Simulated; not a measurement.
# LaBiS2O (P4/nmm): relaxation of cell and ions from a Python script

What cell does LaBiS2O (P4/nmm) relax to? The task is a relaxation of cell and ions, for LaBiS2O (P4/nmm).

Computed with the Python package of the program. Level of theory: DFT PBEsol+D4, plane waves, PAW.

## (1) The system

It takes space group P4/nmm (No. 129, tetragonal). The conventional cell has a = 4.055 Å, b = 4.055 Å, c = 14.173 Å, α = 90.00°, β = 90.00°, γ = 90.00°. Around La (site symmetry 4mm) lie 4 O at 2.38 Å. Bi (site symmetry 4mm) is surrounded by 5 S at 2.52 to 2.88 Å. Around S (site symmetry 4mm) lie 4 Bi at 2.88 Å. S (site symmetry 4mm) is surrounded by 1 Bi at 2.52 Å. Around O (site symmetry -4m2) lie 4 La at 2.38 Å.

The script holds or builds the structure itself.

## (2) The script

run_vcrelax.py

```python
from pathlib import Path

import dft as az
from ase import Atoms
from ase.data import atomic_numbers
from ase.io import write
import numpy as np
import spglib

def edges_and_angles(cell):
    cell = np.asarray(cell)
    a, b, c = np.linalg.norm(cell, axis=1)
    cosines = cell[1] @ cell[2] / (b * c), cell[0] @ cell[2] / (a * c), cell[0] @ cell[1] / (a * b)
    return (a, b, c, *np.degrees(np.arccos(cosines)))

xtal = (
    az.Lattice.from_parameters(4.055497, 4.055497, 14.173265, alpha=90.0, beta=90.0, gamma=90.0)
    .atom("La", [0.5, 0.0, 0.58774])
    .atom("La", [0.0, 0.5, 0.41226])
    .atom("Bi", [0.0, 0.5, 0.86777])
    .atom("Bi", [0.5, 0.0, 0.13223])
    .atom("S", [0.5, 0.0, 0.89002])
    .atom("S", [0.0, 0.5, 0.10998])
    .atom("S", [0.0, 0.5, 0.6902])
    .atom("S", [0.5, 0.0, 0.3098])
    .atom("O", [0.0, 0.0, 0.5])
    .atom("O", [0.5, 0.5, 0.5])
)

base = (
    xtal.calculation()
    .basis(470)
    .functional(az.Functional.PBESOL, dispersion="D4")
    .kpoints(6, 6, 2)
    .occupations("fixed")
    .relax(cell=True, stress_tolerance=0.1)
)
steps = []


def collect(event):
    if event["event"] == "relax_step":
        steps.append(event["data"])


res = base.session().plan().execute(on_event=collect)
r = res.report
print("step   energy (eV)     max comp. (eV/A)   P (GPa)  SCF")
for s in steps:
    print(f"{s['step']:4d} {s['lagrangian_ev']:15.5f} {s['allowed_force_max_ev_ang']:12.4f} {s['pressure_gpa']:10.3f} {s['n_scf']:5d}")

first, last = steps[0], steps[-1]
symbols = [site.symbol for site in res.lattice.sites]
print(f"energy gained {first['lagrangian_ev'] - last['lagrangian_ev']:.4f} eV in {len(steps) - 1} steps")
for label, vectors in (("before", first["cell_ang"]), ("after", res.lattice.cell_ang)):
    print(label, "a b c (A) {:.4f} {:.4f} {:.4f}  angles {:.2f} {:.2f} {:.2f}".format(*edges_and_angles(vectors)), f" V = {abs(np.linalg.det(vectors)):.3f} A^3")
print("final stress xx yy zz (GPa, compression positive):", np.round(np.diag(r["stress_gpa"]), 3) + 0.0)

fractions = [site.position_frac for site in res.lattice.sites]
numbers = [atomic_numbers[s] for s in symbols]
for tolerance in (1e-3, 1e-2, 1e-1):
    print(f"space group at {tolerance} A:", spglib.get_spacegroup((res.lattice.cell_ang, fractions, numbers), symprec=tolerance))

print("relaxed fractional positions")
for site in res.lattice.sites:
    print(f"  {site.symbol:2s}", " ".join(f"{v % 1:8.5f}" for v in np.round(site.position_frac, 5)))

relaxed = Atoms(symbols, positions=[site.position_ang for site in res.lattice.sites], cell=res.lattice.cell_ang, pbc=True)
write("relaxed.extxyz", relaxed, format="extxyz")

change = np.array(last["positions_ang"]) @ np.linalg.inv(last["cell_ang"]) - np.array(first["positions_ang"]) @ np.linalg.inv(first["cell_ang"])
moved = np.linalg.norm(change @ np.array(last["cell_ang"]), axis=1)
print("displacement within the cell, strain taken out (A):", " ".join(f"{s}:{d:.3f}" for s, d in zip(symbols, moved)))

print(f"free energy      {r['free_energy_ev']:.5f} eV")
print(f"per atom         {r['free_energy_ev'] / len(res.lattice.sites):.5f} eV")
print(f"SCF iterations   {r['n_iterations']}  (converged: {r['converged']})")

lines = ["| quantity | value |", "|---|---|"]
lines.append(f"| free energy per atom | {r['free_energy_ev'] / len(res.lattice.sites):.4f} eV |")
lines.append(f"| Fermi level | {r['fermi_energy_ev']:.3f} eV |")
lines.append(f"| volume per atom | {r['setup']['cell_volume_ang3'] / len(res.lattice.sites):.3f} A^3 |")
lines.append(f"| valence electrons | {r['n_electrons']:g} |")
Path("summary.md").write_text("\n".join(lines) + "\n")
```

## (3) Launch

The run is started by

```sh
$ python run_vcrelax.py
```

What it wrote:

```text
step   energy (eV)     max comp. (eV/A)   P (GPa)  SCF
   1    -41482.52444       0.1848     -4.287     8
   2    -41482.44012       0.5733      5.343     8
   3    -41482.72272       0.0259     -0.450    11
   4    -41482.72727       0.0154      0.116     6
   5    -41482.72753       0.0060      0.017     6
   6    -41482.72638       0.0059      0.007     6
energy gained 0.2019 eV in 5 steps
before a b c (A) 4.0555 4.0555 14.1733  angles 90.00 90.00 90.00  V = 233.108 A^3
after a b c (A) 3.9832 3.9832 13.7478  angles 90.00 90.00 90.00  V = 218.123 A^3
final stress xx yy zz (GPa, compression positive): [ 0.028  0.028 -0.034]
space group at 0.001 A: P4/nmm (129)
space group at 0.01 A: P4/nmm (129)
space group at 0.1 A: P4/nmm (129)
relaxed fractional positions
  La  0.50000  0.00000  0.59060
  La  0.00000  0.50000  0.40940
  Bi  0.00000  0.50000  0.87153
  Bi  0.50000  0.00000  0.12847
  S   0.50000  0.00000  0.89309
  S   0.00000  0.50000  0.10691
  S   0.00000  0.50000  0.69043
  S   0.50000  0.00000  0.30957
  O   0.00000  0.00000  0.50000
  O   0.50000  0.50000  0.50000
displacement within the cell, strain taken out (A): La:0.039 La:0.039 Bi:0.052 Bi:0.052 S:0.042 S:0.042 S:0.003 S:0.003 O:0.000 O:0.000
free energy      -41482.72638 eV
per atom         -4148.27264 eV
SCF iterations   6  (converged: True)
```

Wall time 3.7 min (1 thread of Arm Neoverse N1, shared host); peak memory 0.76 GiB.

relaxed.extxyz, as written:

```xyz
10
Lattice="3.983216821647864 8.605143003532059e-20 -2.926206882367963e-17 2.439877379770828e-16 3.983216821647864 -1.3252719296774759e-17 7.501285740051072e-16 8.060784990876428e-16 13.74781279841786" Properties=species:S:1:pos:R:3 pbc="T T T"
La       1.99160841       0.00000000       8.11942850
La       0.00000000       1.99160841       5.62838430
Bi       0.00000000       1.99160841      11.98157310
Bi       1.99160841       0.00000000       1.76623970
S        1.99160841       0.00000000      12.27802670
S        0.00000000       1.99160841       1.46978610
S        0.00000000       1.99160841       9.49185843
S        1.99160841       0.00000000       4.25595436
O        0.00000000       0.00000000       6.87390640
O        1.99160841       1.99160841       6.87390640
```

It wrote summary.md:

```text
| quantity | value |
|---|---|
| free energy per atom | -4148.2726 eV |
| Fermi level | 8.540 eV |
| volume per atom | 21.812 A^3 |
| valence electrons | 88 |
```

## (4) Size and end state of the run

The report of the run holds:

```csv
item,value
SCF cycles in all,45
k-points solved,20
plane waves,4981
bands,54
valence electrons,88
free energy (eV),-41482.72638
Fermi level (eV),8.540
"lowest empty less highest filled level on the mesh, by band count (eV)",0.792
pressure (GPa; positive when compressed),0.01
```

## (5) The relaxation, step by step

Step by step:

| step | E - E(step 1) (eV/cell) | largest force component (eV/Å) | pressure (GPa) | volume (Å³) |
| --- | --- | --- | --- | --- |
| 1 | 0.0000 | 0.1848 | -4.29 | 233.11 |
| 2 | 0.0843 | 0.5733 | 5.34 | 205.23 |
| 3 | -0.1983 | 0.0259 | -0.45 | 220.02 |
| 4 | -0.2028 | 0.0154 | 0.12 | 217.94 |
| 5 | -0.2031 | 0.0060 | 0.02 | 218.12 |
| 6 | -0.2019 | 0.0059 | 0.01 | 218.12 |

Step 1 is the start. Step 6 repeats the geometry before it on a plane-wave basis chosen anew for that cell, so its energy need not be comparable with the rows above. Step 2 was tried and not accepted.

|  | before | after | change |
| --- | --- | --- | --- |
| a (Å) | 4.055 | 3.983 | -1.8 % |
| b (Å) | 4.055 | 3.983 | -1.8 % |
| c (Å) | 14.173 | 13.748 | -3.0 % |
| volume (Å³/atom) | 23.31 | 21.81 | -6.4 % |
| shortest distance (Å) | 2.379 | 2.349 | -1.2 % |
| space group (0.01 Å) | P4/nmm | P4/nmm | same |

Forces and stress were held to the start's 16 operations: a distortion of lower symmetry was not tested.

[end of part 1 of 2]
